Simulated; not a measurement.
# PdRh: a trial structure relaxed

Aim: relax a trial structure of PdRh and see where it ends.

Computed with an electronic-structure code (DFT PBE, scalar-relativistic, plane waves, PAW, unless a step's input says otherwise).

### 1 Starting point

Symmetry: P6_3/mmc, No. 194, hexagonal system. Conventional cell: a = 4.218 Å, b = 4.218 Å, c = 4.506 Å, α = 90.00°, β = 90.00°, γ = 120.00°. Pd (site symmetry -6m2) has 6 Rh at 2.68 Å as nearest neighbours. Rh (site symmetry -3m) has 2 Rh at 2.25 Å as nearest neighbours.

As a file:

```
Pd Rh
1.0
     4.21823    0.00000    0.00000
    -2.10912    3.65309    0.00000
     0.00000    0.00000    4.50639
Pd Rh
2 2
Direct
  0.66667 0.33333 0.75000
  0.33333 0.66667 0.25000
  0.00000 0.00000 0.50000
  0.00000 0.00000 0.00000
```

A structure generator made this guess: species swapped into a database cell of BaPd (P6_3/mmc, No. 194), with Pd on the Ba sites and Rh on the Pd sites. The dimensions are guesses.

### 2 Probe: one point on a coarse mesh

Input file input.yaml:

```yaml
crystal:
  lattice:
    - [4.21823009, 0.0, 0.0]
    - [-2.10911504, 3.65309442, 0.0]
    - [0.0, 0.0, 4.50639]
  atoms:
    - { symbol: Pd, position: [0.66666667, 0.33333333, 0.75] }
    - { symbol: Pd, position: [0.33333333, 0.66666667, 0.25] }
    - { symbol: Rh, position: [0.0, 0.0, 0.5] }
    - { symbol: Rh, position: [0.0, 0.0, 0.0] }
basis:
  ecutwfc: 420
kpoints:
  mp_grid: { grid: [6, 6, 4] }
hamiltonian:
  xc: pbe
scf:
  occupations: { method: gaussian, width: 0.1 }
  lower_state_search: "off"
output:
  forces: true
  stress: true
  eigenvalues: true
```

On the command line:

```
$ dft run input.yaml --threads 1 --pin off --max-ram 2560MiB --backend cpu --events-out ev --progress --plain --runs-dir out
```

Standard output, shortened:

```text
Warning: RAYON_NUM_THREADS=1 ignored (pool sized by the plan → 1); use --threads N
[...]
Pseudopotentials: kind: paw
Pseudopotential: Pd, paw, valence charge 18, recommended cutoff 420 eV (normal), Pd.paw
Pseudopotential: Rh, paw, valence charge 17, recommended cutoff 420 eV (normal), Rh.paw
Functional definition: PBE
[...]
Crystal: 4 atoms, lattice volume = 69.442 Å³
Basis set: ecut = 420 eV, 1353 PW (Γ), exchange–correlation on 60×60×64 points (8 copies of the dense FFT grid, shifted against one another)
Bands: 42, of which v1, the nominal top of the filled ones, is band 35 counted from 1 (34 counted from 0)
Symmetry: 24 space group operations
Space group: P63/mmc (ITA 194), of the structure as read, at distance tolerance 4.1e-5 Å
k-points: 21 of 144
[...]
SCF iter   1: F=—  HF=-26748.705325 eV  |F-HF|=—  |Δ(HF+E_count)|=         —  Δρ=1.55e-2  dr2=1.71e-1  ethr=1.77e-3  ⟨swp⟩=5.5  Hψ=3213  notcnv=0  defer=1
[...]
SCF iter   8: F=-26748.680201 eV  HF=-26748.680201 eV  |F-HF|=2.74e-9  |Δ(HF+E_count)|=   1.44e-7  Δρ=2.88e-6  dr2=4.97e-9  ethr=1.40e-10  ⟨swp⟩=2.3  Hψ=2950  notcnv=0
[...]
SCF converged after 8 iterations
Free energy (F): -26748.680201 eV
[...]
E sigma→0 (E₀):  -26748.664141 eV
Entropy (-TS):   -0.032119 eV (-8.030 meV/atom)
Fermi energy:    16.344895 eV
[...]
--- Forces (eV/Å), atoms counted from 1 ---
  atom   1  Pd     0.00000000    -0.00000000     0.00000000
  atom   2  Pd    -0.00000000    -0.00000000     0.00000000
  atom   3  Rh     0.00000000     0.00000000     0.00000000
  atom   4  Rh     0.00000000     0.00000000     0.00000000
[...]
--- Stress (GPa, compression-positive) ---
       -1.773782      -0.000000       0.000000
       -0.000000      -1.773782       0.000000
        0.000000       0.000000      20.254632
  P = ⅓ Tr σ = 5.5690 GPa (55.690 kbar)
--- Band table (eV; the first three rows and the last of 21) ---
[...]
```

Wall time 3.7 s (1 thread of Intel Xeon Platinum 8259CL at 2.50GHz (Skylake/Cascade Lake), shared host); peak memory 0.41 GiB.

From the probe: pressure 5.6 GPa, largest force 0.00 eV/Å, gap on this mesh none (metal). A cheap, loose relaxation comes first.

### 3 Rough relaxation on the coarse mesh

input.yaml, as its differences from that of step 2:

```diff
@@ -23 +23,6 @@
   eigenvalues: true
+relax:
+  adjacent_minimum: "off"
+  f_tol: 0.04
+  max_steps: 70
+  cell: { stress_tol: 0.4 }
```

On the command line:

```
$ dft run input.yaml --threads 1 --pin off --max-ram 2560MiB --backend cpu --events-out ev --progress --plain --runs-dir out
```

Standard output:

```text
Warning: RAYON_NUM_THREADS=1 ignored (pool sized by the plan → 1); use --threads N
Engine: dft, x86_64-unknown-linux-gnu
[... 4 set-up lines as earlier in the session ...]
  parameter kappa = 0.804
  parameter beta = 0.06672455060314922
  exchange = pbe_x(kappa = kappa, mu = beta*pi^2/3)
  correlation = pbe_c(beta = beta)
Crystal: 4 atoms, lattice volume = 69.442 Å³
Basis set: ecut = 420 eV, 1353 PW (Γ), exchange–correlation on 60×60×64 points (8 copies of the dense FFT grid, shifted against one another)
Bands: 42, of which v1, the nominal top of the filled ones, is band 35 counted from 1 (34 counted from 0)
[... 2 set-up lines as earlier in the session ...]
k-points: 21 of 144
Non-local potential: Pd, projectors of the file, l = 0: 2, l = 1: 2, l = 2: 2, l = 3: 1
Non-local potential: Rh, projectors of the file, l = 0: 3, l = 1: 2, l = 2: 2, l = 3: 1
PAW form: soft (Blöchl's): semilocal exchange-correlation on the pseudo side does not see the compensation charge
PAW one-centre angular grid: Pd, 590 points (default); XC on 64 Gauss nodes
PAW one-centre angular grid: Rh, 590 points (default); XC on 64 Gauss nodes
Initial density: superposition of atomic densities (neutral atoms: chi_scale 0, normalization atom), corrected by the library's trained network
Initial wavefunctions: pseudopotential atomic-orbital guess
Functional: x = pbe(κ = 0.804, μ = 0.2195149727645171), c = pbe(β = 0.06672455060314922)
SCF iter   1: F=—  HF=-26748.705325 eV  |F-HF|=—  |Δ(HF+E_count)|=         —  Δρ=1.55e-2  dr2=1.71e-1  ethr=1.77e-3  ⟨swp⟩=5.5  Hψ=3213  notcnv=0  defer=1
preconditioner: auto → LDOS  [metal: Δε(μ)=0.053 eV  Ē_g=6.362 eV  σ=0.100 eV  W_gap=0.28  n_scr=20 (ndim 8)  ℏωp=27.5 eV  f_vac=0.017  D(μ)=5.72/eV (n_scr^D=70)  β→1.0]
SCF iter   2: F=—  HF=-26748.687833 eV  |F-HF|=—  |Δ(HF+E_count)|=   1.75e-2  Δρ=1.05e-2  dr2=2.43e-2  ethr=2.45e-4  ⟨swp⟩=2.0  Hψ=1670  notcnv=0  defer=7
SCF iter   3: F=—  HF=-26748.681725 eV  |F-HF|=—  |Δ(HF+E_count)|=   6.11e-3  Δρ=3.54e-3  dr2=1.44e-2  ethr=3.47e-5  ⟨swp⟩=2.4  Hψ=1475  notcnv=0  defer=7
SCF iter   4: F=—  HF=-26748.680562 eV  |F-HF|=—  |Δ(HF+E_count)|=   1.16e-3  Δρ=1.66e-3  dr2=2.50e-3  ethr=2.06e-5  ⟨swp⟩=1.0  Hψ=859  notcnv=0  defer=7
SCF iter   5: F=—  HF=-26748.680220 eV  |F-HF|=—  |Δ(HF+E_count)|=   3.42e-4  Δρ=4.61e-4  dr2=2.25e-4  ethr=3.58e-6  ⟨swp⟩=1.0  Hψ=861  notcnv=0  defer=7
SCF iter   6: F=—  HF=-26748.680194 eV  |F-HF|=—  |Δ(HF+E_count)|=   2.56e-5  Δρ=7.29e-5  dr2=2.75e-6  ethr=3.21e-7  ⟨swp⟩=2.2  Hψ=1119  notcnv=0  defer=7
SCF iter   7: F=—  HF=-26748.680200 eV  |F-HF|=—  |Δ(HF+E_count)|=   6.39e-6  Δρ=2.40e-5  dr2=9.81e-8  ethr=1.43e-10  ⟨swp⟩=6.5  Hψ=3947  notcnv=0
SCF iter   8: F=-26748.680201 eV  HF=-26748.680201 eV  |F-HF|=2.74e-9  |Δ(HF+E_count)|=   1.44e-7  Δρ=2.89e-6  dr2=4.99e-9  ethr=1.40e-10  ⟨swp⟩=2.3  Hψ=2948  notcnv=0
SCF 1 converged in 8 iterations: F = -26748.680201 eV  dr2 = 4.99e-9
relax step   1: F+E_penalty+E_count = -26748.68020052 eV  Δ(F+E_penalty+E_count) = +0.000e0 eV  max|allowed force component| = 7.401e-17 eV/Å  Δτ_max = 0.0000 Å  P = +5.569 GPa  Ω = 69.442 Å³  (8 SCF iters, dr2 threshold 1.00e-7 eV, accepted)
Crystal: 4 atoms, lattice volume = 70.661 Å³
Initial density: handed on by an earlier stage of this run
Initial wavefunctions: those handed on with the density
iter 1 solved again at ethr=8.12e-5 eV; its pass at ethr=3.10e-3 eV (dr2=5.68e-2 eV) is discarded
SCF iter   1: F=—  HF=-26748.986703 eV  |F-HF|=—  |Δ(HF+E_count)|=         —  Δρ=1.38e-2  dr2=5.64e-2  ethr=8.12e-5  ⟨swp⟩=1.0  Hψ=4236  notcnv=0
preconditioner: auto → LDOS  [metal: Δε(μ)=0.019 eV  Ē_g=6.190 eV  σ=0.100 eV  W_gap=0.11  n_scr=22 (ndim 8)  ℏωp=27.2 eV  f_vac=0.015  D(μ)=7.23/eV (n_scr^D=84)  β→1.0]
SCF iter   2: F=—  HF=-26748.983005 eV  |F-HF|=—  |Δ(HF+E_count)|=   3.70e-3  Δρ=8.89e-3  dr2=1.61e-2  ethr=8.06e-5  ⟨swp⟩=2.3  Hψ=1509  notcnv=0
SCF iter   3: F=—  HF=-26748.978019 eV  |F-HF|=—  |Δ(HF+E_count)|=   4.99e-3  Δρ=1.42e-3  dr2=2.30e-3  ethr=2.30e-5  ⟨swp⟩=2.4  Hψ=1396  notcnv=0
SCF iter   4: F=—  HF=-26748.977872 eV  |F-HF|=—  |Δ(HF+E_count)|=   1.46e-4  Δρ=6.07e-4  dr2=3.14e-4  ethr=3.28e-6  ⟨swp⟩=1.0  Hψ=923  notcnv=0
SCF iter   5: F=—  HF=-26748.977772 eV  |F-HF|=—  |Δ(HF+E_count)|=   9.99e-5  Δρ=2.77e-4  dr2=6.37e-5  ethr=4.49e-7  ⟨swp⟩=2.2  Hψ=1356  notcnv=0
SCF iter   6: F=—  HF=-26748.977763 eV  |F-HF|=—  |Δ(HF+E_count)|=   9.25e-6  Δρ=5.56e-5  dr2=2.77e-6  ethr=9.10e-8  ⟨swp⟩=2.3  Hψ=1264  notcnv=0
SCF iter   7: F=-26748.977763 eV  HF=-26748.977763 eV  |F-HF|=2.94e-8  |Δ(HF+E_count)|=   1.11e-8  Δρ=9.52e-6  dr2=4.56e-8  ethr=5.71e-10  ⟨swp⟩=5.7  Hψ=3318  notcnv=0
SCF 2 converged in 7 iterations: F = -26748.977763 eV  dr2 = 4.56e-8
relax step   2: F+E_penalty+E_count = -26748.97776324 eV  Δ(F+E_penalty+E_count) = -2.976e-1 eV  max|allowed force component| = 6.476e-17 eV/Å  Δτ_max = 0.0000 Å  P = +0.083 GPa  Ω = 70.661 Å³  energy of the carried Pulay correction = -1.241e-3 eV  (7 SCF iters, dr2 threshold 4.00e-7 eV, accepted)
Crystal: 4 atoms, lattice volume = 67.035 Å³
Basis set: ecut = 420 eV, 1337 PW (Γ), exchange–correlation on 60×60×64 points (8 copies of the dense FFT grid, shifted against one another)
iter 1 solved again at ethr=7.95e-4 eV; its pass at ethr=3.10e-3 eV (dr2=5.57e-1 eV) is discarded
SCF iter   1: F=—  HF=-26749.187581 eV  |F-HF|=—  |Δ(HF+E_count)|=         —  Δρ=2.97e-2  dr2=5.59e-1  ethr=7.95e-4  ⟨swp⟩=1.0  Hψ=4255  notcnv=0
preconditioner: auto → LDOS  [metal: Δε(μ)=0.006 eV  Ē_g=6.474 eV  σ=0.100 eV  W_gap=0.04  n_scr=22 (ndim 8)  ℏωp=28.0 eV  f_vac=0.010  D(μ)=5.70/eV (n_scr^D=72)  β→1.0]
SCF iter   2: F=—  HF=-26749.146668 eV  |F-HF|=—  |Δ(HF+E_count)|=   4.09e-2  Δρ=1.96e-2  dr2=9.59e-2  ethr=7.95e-4  ⟨swp⟩=2.8  Hψ=1529  notcnv=0
SCF iter   3: F=—  HF=-26749.123862 eV  |F-HF|=—  |Δ(HF+E_count)|=   2.28e-2  Δρ=6.71e-3  dr2=3.56e-2  ethr=1.37e-4  ⟨swp⟩=2.0  Hψ=1655  notcnv=0  defer=21
SCF iter   4: F=—  HF=-26749.119930 eV  |F-HF|=—  |Δ(HF+E_count)|=   3.93e-3  Δρ=2.68e-3  dr2=4.94e-3  ethr=5.08e-5  ⟨swp⟩=1.3  Hψ=930  notcnv=0  defer=21
SCF iter   5: F=—  HF=-26749.119335 eV  |F-HF|=—  |Δ(HF+E_count)|=   5.95e-4  Δρ=5.40e-4  dr2=1.98e-4  ethr=7.06e-6  ⟨swp⟩=1.0  Hψ=861  notcnv=0  defer=21
SCF iter   6: F=—  HF=-26749.119167 eV  |F-HF|=—  |Δ(HF+E_count)|=   1.68e-4  Δρ=6.31e-5  dr2=1.19e-6  ethr=2.83e-7  ⟨swp⟩=2.1  Hψ=1138  notcnv=0  defer=21
SCF iter   7: F=-26749.119168 eV  HF=-26749.119168 eV  |F-HF|=2.99e-8  |Δ(HF+E_count)|=   5.79e-7  Δρ=1.07e-5  dr2=2.71e-8  ethr=5.71e-10  ⟨swp⟩=7.7  Hψ=3506  notcnv=0
SCF 3 converged in 7 iterations: F = -26749.119168 eV  dr2 = 2.71e-8
relax step   3: F+E_penalty+E_count = -26749.11916791 eV  Δ(F+E_penalty+E_count) = -1.414e-1 eV  max|allowed force component| = 1.943e-16 eV/Å  Δτ_max = 0.0000 Å  P = +6.151 GPa  Ω = 67.035 Å³  energy of the carried Pulay correction = -1.362e-4 eV  (7 SCF iters, dr2 threshold 4.00e-7 eV, accepted)
[... 11 lines left out ...]
relax step   4: F+E_penalty+E_count = -26749.20382687 eV  Δ(F+E_penalty+E_count) = -8.466e-2 eV  max|allowed force component| = 7.864e-17 eV/Å  Δτ_max = 0.0000 Å  P = +2.956 GPa  Ω = 67.651 Å³  energy of the carried Pulay correction = -1.089e-3 eV  (6 SCF iters, dr2 threshold 4.00e-7 eV, accepted)
[... 11 lines left out ...]
relax step   5: F+E_penalty+E_count = -26749.21279466 eV  Δ(F+E_penalty+E_count) = -8.968e-3 eV  max|allowed force component| = 2.498e-16 eV/Å  Δτ_max = 0.0000 Å  P = -0.701 GPa  Ω = 69.161 Å³  energy of the carried Pulay correction = -1.898e-3 eV  (6 SCF iters, dr2 threshold 4.00e-7 eV, accepted)
[... 9 lines left out ...]
relax step   6: F+E_penalty+E_count = -26749.21398584 eV  Δ(F+E_penalty+E_count) = -1.191e-3 eV  max|allowed force component| = 7.401e-17 eV/Å  Δτ_max = 0.0000 Å  P = +0.056 GPa  Ω = 68.783 Å³  energy of the carried Pulay correction = -1.744e-3 eV  (5 SCF iters, dr2 threshold 4.00e-7 eV, accepted)
[... 11 lines left out ...]
relax step   7: F+E_penalty+E_count = -26749.22738937 eV  Δ(F+E_penalty+E_count) = -1.340e-2 eV  max|allowed force component| = 8.789e-17 eV/Å  Δτ_max = 0.0000 Å  P = +0.515 GPa  Ω = 68.783 Å³  stress off target by 1.35e0 GPa  SCF on the basis re-selected at this cell (its energy is not comparable with the rows above)  (6 SCF iters)
[... 10 lines left out ...]
relax step   8: F+E_penalty+E_count = -26749.23010017 eV  Δ(F+E_penalty+E_count) = -2.711e-3 eV  max|allowed force component| = 1.434e-16 eV/Å  Δτ_max = 0.0000 Å  P = +0.153 GPa  Ω = 68.861 Å³  energy of the carried Pulay correction = -6.460e-5 eV  (5 SCF iters, dr2 threshold 4.00e-7 eV, accepted)
iter 1 solved again at ethr=6.21e-8 eV; its pass at ethr=3.10e-3 eV (dr2=4.34e-5 eV) is discarded
SCF iter   1: F=—  HF=-26749.230144 eV  |F-HF|=—  |Δ(HF+E_count)|=         —  Δρ=7.12e-5  dr2=2.55e-7  ethr=6.21e-8  ⟨swp⟩=3.4  Hψ=5375  notcnv=0
preconditioner: auto → LDOS  [metal: Δε(μ)=0.026 eV  Ē_g=6.338 eV  σ=0.100 eV  W_gap=0.14  n_scr=22 (ndim 8)  ℏωp=27.6 eV  f_vac=0.012  D(μ)=3.40/eV (n_scr^D=22)  β→1.0]
SCF iter   2: F=—  HF=-26749.230166 eV  |F-HF|=—  |Δ(HF+E_count)|=   2.25e-5  Δρ=1.49e-5  dr2=1.32e-7  ethr=3.65e-10  ⟨swp⟩=2.1  Hψ=1602  notcnv=0
SCF iter   3: F=—  HF=-26749.230166 eV  |F-HF|=—  |Δ(HF+E_count)|=   5.66e-8  Δρ=7.14e-6  dr2=2.45e-8  ethr=1.89e-10  ⟨swp⟩=2.0  Hψ=1529  notcnv=0
SCF iter   4: F=-26749.230166 eV  HF=-26749.230166 eV  |F-HF|=2.28e-9  |Δ(HF+E_count)|=   2.19e-8  Δρ=1.91e-6  dr2=7.22e-10  ethr=3.66e-12  ⟨swp⟩=3.5  Hψ=3582  notcnv=0
SCF 9 converged in 4 iterations: F = -26749.230166 eV  dr2 = 7.22e-10
relax step   9: F+E_penalty+E_count = -26749.23016618 eV  Δ(F+E_penalty+E_count) = -6.601e-5 eV  max|allowed force component| = 1.249e-16 eV/Å  Δτ_max = 0.0000 Å  P = +0.152 GPa  Ω = 68.861 Å³  stress off target by 3.88e-1 GPa  SCF on the basis re-selected at this cell (its energy is not comparable with the rows above)  (4 SCF iters)
basis re-selected at this cell: Δ(F+E_penalty+E_count) = -6.601e-5 eV, ΔP = -0.001 GPa vs the last step (what re-selecting the basis moved, of the pressure what is left beyond the Pulay correction that the steps carried, after the strain that the cell walked since its last selection, with what the two solves' SCF thresholds leave and, on support functions, any second-order correction that the steps lacked; it is no measure of the basis error at this ecutwfc). This SCF's stress stands 3.88e-1 GPa from its target on what of the cell is left free (relax.cell.stress_tol is 4.00e-1 GPa) and its largest allowed force component is 1.25e-16 eV/Å (relax.f_tol is 4.00e-2 eV/Å): within both
SCF converged after 4 iterations
Free energy (F): -26749.230166 eV
Harris-Foulkes:  -26749.230166 eV  (|F-HF|=2.28e-9)
Internal energy: -26749.213146 eV  (E = F + TS)
E sigma→0 (E₀):  -26749.221656 eV
Entropy (-TS):   -0.017020 eV (-4.255 meV/atom)
Fermi energy:    16.537274 eV
--- Per-component energies (eV) ---
  E_band       = -746.462411
  E_kinetic    = 2172.565366
  E_local      = -8147.204694  (includes V_loc(G=0)·N_el)
  E_nonlocal   = 1147.130590
  E_hartree    = 3130.730160
  E_xc         = -778.176320
  E_vxc        = -976.213010  (∫ρ·V_xc dr)
  E_paw        = -14676.017647  (= ΣΔE_a)
  E_vpaw       = -1204.201827  (= ΣTr[D̂ρ^β])
  E_aug_tail   = 0.002103  (compensation charges beyond the density's cutoff)
  E_ewald      = -9598.242703
  E_smearing   = -0.017020  (= −TS)
  E_closure    = -0.000000  (closes the sum)
  Σ components = -26749.230166   (vs F -26749.230166, Δ=0.00e0)
--- Forces (eV/Å), atoms counted from 1 ---
  atom   1  Pd     0.00000000    -0.00000000     0.00000000
  atom   2  Pd    -0.00000000     0.00000000     0.00000000
  atom   3  Rh    -0.00000000    -0.00000000     0.00000000
  atom   4  Rh    -0.00000000     0.00000000     0.00000000
  max |Σ_I F_I| component: 1.85e-17 eV/Å
--- Stress (GPa, compression-positive) ---
        0.033868       0.000000       0.000000
        0.000000       0.033868       0.000000
        0.000000       0.000000       0.387503
  P = ⅓ Tr σ = 0.1517 GPa (1.517 kbar)
--- Band table (eV; the first three rows and the last of 21) ---
  k-point 0: bands = ["-67.8202", "-67.8178", "-61.6827", "-61.6245", "-33.5709", "-33.5709", "-33.5701", "-33.5701", "-33.5148", "-33.4933", "-29.9953", "-29.4972", "-29.4972", "-29.4514", "-29.4514", "-29.4432", "10.1447", "11.6569", "11.6569", "11.8114", "12.0624", "12.0624", "12.9861", "13.6370", "13.6370", "14.0885", "14.0885", "14.2583", "14.4700", "14.4700", "15.3203", "16.0693", "16.0693", "16.5587", "16.5587", "17.6717", "17.6717", "18.4273", "20.6712", "25.9305", "25.9305", "27.3087"]
  k-point 1: bands = ["-67.8199", "-67.8181", "-61.6742", "-61.6330", "-33.5708", "-33.5708", "-33.5702", "-33.5702", "-33.5117", "-33.4965", "-29.9163", "-29.5260", "-29.4905", "-29.4905", "-29.4581", "-29.4581", "10.5975", "11.8951", "11.8951", "12.1549", "12.2044", "12.2044", "12.8198", "13.2730", "13.2730", "13.3302", "13.3302", "13.6410", "15.3289", "15.3342", "15.3342", "16.1424", "16.1424", "16.5748", "16.5748", "17.0070", "17.3933", "17.3933", "22.8382", "26.3322", "26.3322", "27.3070"]
  k-point 2: bands = ["-67.8190", "-67.8190", "-61.6537", "-61.6537", "-33.5705", "-33.5705", "-33.5705", "-33.5705", "-33.5042", "-33.5042", "-29.7231", "-29.7231", "-29.4744", "-29.4744", "-29.4744", "-29.4744", "11.7558", "11.7558", "12.5101", "12.5101", "12.5101", "12.5101", "12.6501", "12.6501", "12.6501", "12.6501", "12.9083", "12.9083", "15.6790", "15.6790", "16.0910", "16.0910", "16.0910", "16.0910", "16.7899", "16.7899", "16.7899", "16.7899", "26.4302", "26.4302", "27.2569", "27.2569"]
  k-point 20: bands = ["-67.8186", "-67.8186", "-61.6539", "-61.6539", "-33.5794", "-33.5794", "-33.5733", "-33.5733", "-33.5051", "-33.5051", "-29.7171", "-29.7171", "-29.4848", "-29.4848", "-29.4665", "-29.4665", "12.7129", "12.7129", "12.8574", "12.8574", "13.0373", "13.0373", "13.2042", "13.2042", "13.5121", "13.5121", "13.9172", "13.9172", "14.0476", "14.0476", "15.2740", "15.2740", "15.7549", "15.7549", "16.3714", "16.3714", "18.7961", "18.7961", "19.2877", "19.2877", "20.6528", "20.6528"]
--- Relaxed structure (7 steps of the walk, 7 accepted, 2 SCFs on fresh bases) ---
  F+E_penalty+E_count = -26749.23016618 eV   max|allowed force component| = 1.249e-16 eV/Å   (the final SCF, on the basis selected at the relaxed cell)
  cell:  # Å, volume = 68.8613 Å³
    - [3.912119973822409, -2.677264449805114e-9, 0.0]
    - [-1.9560599845926254, 3.387995281321352, 0.0]
    - [0.0, 0.0, 5.195411480065861]
  atoms:
    - { symbol: Pd, position: [0.6666666666666667, 0.33333333333333337, 0.7500000000000002] }
    - { symbol: Pd, position: [0.3333333333333334, 0.6666666666666667, 0.25000000000000006] }
    - { symbol: Rh, position: [-7.965195813324161e-35, 3.706910672142884e-36, 0.5000000000000001] }
    - { symbol: Rh, position: [-2.78141614801792e-35, 1.9536792501604888e-34, -2.6293736352798275e-36] }
```

It took 32 s on 1 thread of Intel Xeon Platinum 8259CL at 2.50GHz (Skylake/Cascade Lake), shared host; peak memory 0.42 GiB.

Step by step:

```csv
step,energy from step 1 (eV/cell),largest force component (eV/Å),pressure (GPa),volume (Å³)
1,0.0000,0.0000,5.57,69.44
2,-0.2976,0.0000,0.08,70.66
3,-0.4390,0.0000,6.15,67.04
4,-0.5236,0.0000,2.96,67.65
5,-0.5326,0.0000,-0.70,69.16
6,-0.5338,0.0000,0.06,68.78
7,-0.5472,0.0000,0.51,68.78
8,-0.5499,0.0000,0.15,68.86
9,-0.5500,0.0000,0.15,68.86
```

Step 1 is the start. Steps 7, 9 each repeat the geometry before them on a plane-wave basis chosen anew, so the energy can jump there without any move.

|  | before | after | change |
| --- | --- | --- | --- |
| a (Å) | 4.218 | 3.912 | -7.3 % |
| b (Å) | 4.218 | 3.912 | -7.3 % |
| c (Å) | 4.506 | 5.195 | +15.3 % |
| volume (Å³/atom) | 17.36 | 17.22 | -0.8 % |
| shortest distance (Å) | 2.253 | 2.598 | +15.3 % |
| space group (0.01 Å) | P6_3/mmc | P6_3/mmc | same |

Forces and stress were held to the start's 24 operations: a distortion of lower symmetry was not tested.

[end of part 1 of 2]
